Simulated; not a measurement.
# NbInO4: one candidate structure, part 4 of 4

Where does NbInO4 go from the start given, structure reported for this formula (P2/c, No. 13)?

DFT PBE, scalar-relativistic, plane waves, PAW. The steps go on from the part before.

## Step 5: Changing settings: accuracy low

File input.yaml:

```yaml
crystal:
  lattice:
    - [4.8950348028, 0.0, -0.0004008039]
    - [0.0, 5.8754259391, 0.0]
    - [-0.0938629385, 0.0, 5.1991992668]
  atoms:
    - { symbol: Nb, position: [0.0, 0.1762115202, 0.25] }
    - { symbol: Nb, position: [0.0, 0.8237884798, 0.75] }
    - { symbol: In, position: [0.5, 0.6805989674, 0.25] }
    - { symbol: In, position: [0.5, 0.3194010326, 0.75] }
    - { symbol: O, position: [0.2589448818, 0.6216038028, 0.9000866816] }
    - { symbol: O, position: [0.7410551182, 0.6216038028, 0.5999133184] }
    - { symbol: O, position: [0.7410551182, 0.3783961972, 0.0999133184] }
    - { symbol: O, position: [0.2589448818, 0.3783961972, 0.4000866816] }
    - { symbol: O, position: [0.2131337427, 0.8966042417, 0.4381801124] }
    - { symbol: O, position: [0.7868662573, 0.8966042417, 0.0618198876] }
    - { symbol: O, position: [0.7868662573, 0.1033957583, 0.5618198876] }
    - { symbol: O, position: [0.2131337427, 0.1033957583, 0.9381801124] }
basis:
  ecutwfc: 420
kpoints:
  mp_grid: { grid: [6, 4, 6] }
hamiltonian:
  xc: pbe
scf:
  occupations: { method: gaussian, width: 0.02 }
output:
  forces: true
  eigenvalues: true
  stress: true
accuracy: low
```

Run with:

```bash
$ dft run input.yaml --threads 1 --pin off --max-ram 2560MiB --backend cpu --events-out ev --progress --plain --runs-dir out
```

What it wrote:

```text
Warning: RAYON_NUM_THREADS=1 ignored (pool sized by the plan → 1); use --threads N
Engine: dft, x86_64-unknown-linux-gnu
Pseudopotentials: kind: paw
Pseudopotential: Nb, paw, valence charge 13, recommended cutoff 420 eV (normal), Nb.paw
Pseudopotential: In, paw, valence charge 13, recommended cutoff 420 eV (normal), In.paw
Pseudopotential: O, paw, valence charge 6, recommended cutoff 420 eV (normal), O.paw
Functional definition: PBE
  parameter kappa = 0.804
  parameter beta = 0.06672455060314922
  exchange = pbe_x(kappa = kappa, mu = beta*pi^2/3)
  correlation = pbe_c(beta = beta)
Crystal: 12 atoms, lattice volume = 149.531 Å³
Basis set: ecut = 420 eV, 2909 PW (Γ), exchange–correlation on 72×80×72 points (8 copies of the dense FFT grid, shifted against one another)
Bands: 62, of which v1, the nominal top of the filled ones, is band 50 counted from 1 (49 counted from 0)
Symmetry: 4 space group operations
Space group: P2/c (ITA 13), of the structure as read, at distance tolerance 5.3e-5 Å
k-points: 60 of 144
Non-local potential: Nb, projectors of the file, l = 0: 3, l = 1: 2, l = 2: 2, l = 3: 1
Non-local potential: In, projectors of the file, l = 0: 2, l = 1: 2, l = 2: 2, l = 3: 2
Non-local potential: O, projectors of the file, l = 0: 2, l = 1: 2, l = 2: 1
PAW form: soft (Blöchl's): semilocal exchange-correlation on the pseudo side does not see the compensation charge
PAW one-centre angular grid: Nb, 590 points (default); XC on 64 Gauss nodes
PAW one-centre angular grid: In, 590 points (default); XC on 64 Gauss nodes
PAW one-centre angular grid: O, 110 points (default); XC on 64 Gauss nodes
Initial density: superposition of atomic densities (neutral atoms: chi_scale 0, normalization atom), corrected by the library's trained network
Initial wavefunctions: pseudopotential atomic-orbital guess
Functional: x = pbe(κ = 0.804, μ = 0.2195149727645171), c = pbe(β = 0.06672455060314922)
SCF iter   1: F=—  HF=-24846.705981 eV  |F-HF|=—  |Δ(HF+E_count)|=         —  Δρ=2.13e-3  dr2=1.95e-3  ethr=1.77e-3  ⟨swp⟩=6.2  Hψ=14556  notcnv=0  defer=19
preconditioner: auto → Resta (q_TF=auto, 2.551 Å⁻¹)  ε∞=5.6  [insulator: Δε(μ)=3.146 eV  Ē_g=12.960 eV  σ=0.020 eV  W_gap=1.00  n_scr=38 (ndim 8)  ℏωp=27.8 eV  f_vac=0.031  D(μ)=0.00/eV (n_scr^D=0)  ε∞_Penn≈5.6]
SCF iter   2: F=—  HF=-24846.710114 eV  |F-HF|=—  |Δ(HF+E_count)|=   4.13e-3  Δρ=1.15e-3  dr2=5.88e-4  ethr=1.95e-6  ⟨swp⟩=2.6  Hψ=7343  notcnv=0  defer=231
SCF iter   3: F=—  HF=-24846.711180 eV  |F-HF|=—  |Δ(HF+E_count)|=   1.07e-3  Δρ=4.64e-4  dr2=2.66e-4  ethr=5.88e-7  ⟨swp⟩=2.0  Hψ=5864  notcnv=0  defer=65
automatic band count: iteration 3 solves 59 bands in place of 62: the levels show a gap, and the empty bands left out lie too high to hold charge; the band table lists the bands solved (type scf.n_extra_bands for more)
SCF iter   4: F=—  HF=-24846.711162 eV  |F-HF|=—  |Δ(HF+E_count)|=   1.80e-5  Δρ=8.18e-5  dr2=1.08e-5  ethr=2.66e-7  ⟨swp⟩=2.0  Hψ=5453  notcnv=0  defer=65
SCF iter   5: F=—  HF=-24846.711182 eV  |F-HF|=—  |Δ(HF+E_count)|=   2.02e-5  Δρ=2.90e-5  dr2=1.48e-6  ethr=1.08e-8  ⟨swp⟩=2.0  Hψ=4824  notcnv=0  defer=65
SCF iter   6: F=—  HF=-24846.711183 eV  |F-HF|=—  |Δ(HF+E_count)|=   1.18e-6  Δρ=8.47e-6  dr2=1.25e-7  ethr=1.48e-9  ⟨swp⟩=2.0  Hψ=5124  notcnv=0  defer=65
SCF iter   7: F=-24846.711183 eV  HF=-24846.711183 eV  |F-HF|=1.75e-8  |Δ(HF+E_count)|=   1.04e-7  Δρ=5.75e-6  dr2=4.45e-8  ethr=1.00e-10  ⟨swp⟩=8.2  Hψ=13023  notcnv=0
SCF 1 converged in 7 iterations: F = -24846.711183 eV  dr2 = 4.45e-8
SCF converged after 7 iterations
Free energy (F): -24846.711183 eV
Harris-Foulkes:  -24846.711183 eV  (|F-HF|=1.75e-8)
Internal energy: -24846.711183 eV  (E = F + TS)
E sigma→0 (E₀):  -24846.711183 eV
Fermi energy:    9.970281 eV
--- Per-component energies (eV) ---
  E_band       = -359.118955
  E_kinetic    = 2675.375544
  E_local      = -6638.759980  (includes V_loc(G=0)·N_el)
  E_nonlocal   = 1355.356688
  E_hartree    = 2371.625768
  E_xc         = -1366.856939
  E_vxc        = -1371.623428  (∫ρ·V_xc dr)
  E_paw        = -15730.707134  (= ΣΔE_a)
  E_vpaw       = -1122.733235  (= ΣTr[D̂ρ^β])
  E_aug_tail   = 0.019632  (compensation charges beyond the density's cutoff)
  E_ewald      = -7512.764761
  E_smearing   = -0.000000  (= −TS)
  E_closure    = -0.000000  (closes the sum)
  Σ components = -24846.711183   (vs F -24846.711183, Δ=0.00e0)
--- Forces (eV/Å), atoms counted from 1 ---
  atom   1  Nb     0.00000000    -0.00206081    -0.00000000
  atom   2  Nb    -0.00000000     0.00206081     0.00000000
  atom   3  In     0.00000000     0.00157004    -0.00000000
  atom   4  In    -0.00000000    -0.00157004     0.00000000
  atom   5  O      0.00015717    -0.00030525     0.00042982
  atom   6  O     -0.00015717    -0.00030525    -0.00042982
  atom   7  O     -0.00015717     0.00030525    -0.00042982
  atom   8  O      0.00015717     0.00030525     0.00042982
  atom   9  O      0.00041053     0.00094393    -0.00070517
  atom  10  O     -0.00041053     0.00094393     0.00070517
  atom  11  O     -0.00041053    -0.00094393     0.00070517
  atom  12  O      0.00041053    -0.00094393    -0.00070517
  max |Σ_I F_I| component: 6.51e-19 eV/Å
--- Stress (GPa, compression-positive) ---
        0.024615       0.000000      -0.013168
        0.000000       0.008276      -0.000000
       -0.013168      -0.000000       0.004410
  P = ⅓ Tr σ = 0.0124 GPa (0.124 kbar)
--- Band table (eV; the first three rows and the last of 60) ---
  k-point 0: bands = ["-46.0383", "-46.0162", "-22.3438", "-22.2712", "-22.2309", "-22.1472", "-22.1422", "-22.0980", "-9.0220", "-8.3157", "-8.0238", "-7.9894", "-7.9672", "-7.7719", "-7.5049", "-7.4036", "-3.9121", "-3.8811", "-3.8489", "-3.8197", "-3.7329", "-3.7318", "-3.7266", "-3.6652", "-3.5446", "-3.3746", "3.0952", "3.1222", "3.9103", "4.4494", "4.5610", "4.9868", "4.9990", "5.3727", "5.7535", "5.8966", "5.9928", "6.2394", "6.4516", "6.6372", "6.6425", "6.8349", "6.9556", "7.5835", "7.6319", "7.7940", "7.8333", "7.8571", "8.2418", "8.2918", "11.8799", "12.1698", "12.4741", "12.4858", "12.5928", "13.3446", "13.3597", "14.7560", "16.1231"]
  k-point 1: bands = ["-46.0369", "-46.0177", "-22.3422", "-22.2798", "-22.2270", "-22.1638", "-22.1253", "-22.0959", "-8.9429", "-8.2886", "-8.1543", "-8.0877", "-7.8149", "-7.7090", "-7.5537", "-7.4508", "-3.9202", "-3.8735", "-3.8248", "-3.8215", "-3.7512", "-3.7331", "-3.7168", "-3.6816", "-3.5496", "-3.3799", "3.0616", "3.1145", "4.0326", "4.5285", "4.5986", "4.6042", "5.1863", "5.4198", "5.7392", "6.0042", "6.1196", "6.2099", "6.3499", "6.5667", "6.5959", "6.6567", "7.2921", "7.4016", "7.5083", "7.7789", "7.8697", "8.0450", "8.2382", "8.2593", "11.8654", "11.9382", "12.4103", "12.4267", "13.0585", "13.1328", "13.4216", "14.8186", "15.7229"]
  k-point 2: bands = ["-46.0328", "-46.0217", "-22.3356", "-22.2999", "-22.2162", "-22.1824", "-22.1082", "-22.0936", "-8.7262", "-8.2576", "-8.2494", "-8.2207", "-7.8012", "-7.7142", "-7.5232", "-7.5142", "-3.9171", "-3.8640", "-3.8510", "-3.8010", "-3.7750", "-3.7223", "-3.7129", "-3.7022", "-3.5308", "-3.4075", "2.9855", "3.0495", "4.3434", "4.4661", "4.7437", "4.8624", "5.0415", "5.4913", "5.5174", "5.7179", "5.8171", "6.3436", "6.4149", "6.5147", "6.6261", "6.9886", "7.0873", "7.4072", "7.6586", "7.8834", "7.8940", "8.0355", "8.2036", "8.2065", "11.6440", "11.8899", "12.3854", "12.4353", "12.8281", "13.0825", "13.9907", "14.8012", "15.6301"]
  k-point 59: bands = ["-46.0272", "-46.0272", "-22.3244", "-22.3244", "-22.2024", "-22.2024", "-22.0936", "-22.0936", "-8.3864", "-8.3864", "-8.2861", "-8.2861", "-7.7475", "-7.7475", "-7.5868", "-7.5868", "-3.8929", "-3.8929", "-3.8179", "-3.8179", "-3.7686", "-3.7686", "-3.6982", "-3.6982", "-3.4439", "-3.4439", "2.9994", "2.9994", "4.1103", "4.1103", "4.8615", "4.8615", "5.3485", "5.3485", "5.6925", "5.6925", "6.4363", "6.4363", "6.5304", "6.5304", "7.0140", "7.0140", "7.1434", "7.1434", "7.5061", "7.5061", "7.6365", "7.6365", "8.1316", "8.1316", "12.2491", "12.2491", "12.3944", "12.3944", "12.9719", "12.9719", "13.9595", "13.9595", "16.3730"]
```

It took 57 s on 1 thread of Intel Xeon at 2.50GHz (Skylake/Cascade Lake), shared host; peak memory 0.68 GiB.

```
    run     ending  energy change  pressure (GPa)  gap (eV)  force (eV/Å)  cycles     time
 step 4  converged              0             0.0      3.15          0.00       -  4.2 min
variant  converged   0.0 meV/atom             0.0      3.15          0.00       7     57 s
```

The changed keys (accuracy) make no visible difference here (energy 0.0 meV/atom).

## Step 6: Results

The summary covers parts 1 to 4. Changes of volume or cell count from the first structure of part 1.

Formation energies count from the elements, computed with the same settings in runs not shown here.

```
                          quantity                                                                      value
                              cell  a = 4.895 Å, b = 5.875 Å, c = 5.200 Å, α = 90.00°, β = 91.04°, γ = 90.00°
                       space group                                                              P2/c (No. 13)
                            volume                                                              12.46 Å³/atom
                   gap on the mesh                                                                    3.15 eV
formation energy from the elements                                                             -2.225 eV/atom
```

**Reading.** The space group stayed P2/c, and from the first guess the volume went from 11.96 to 12.46 Å³/atom. With -2.23 eV/atom it lies under the elements, which doesn't yet make it stable against other compounds of them.

The gaps are Kohn-Sham values of a semilocal functional, not quasiparticle or optical gaps. Such gaps usually fall short of the measured ones.
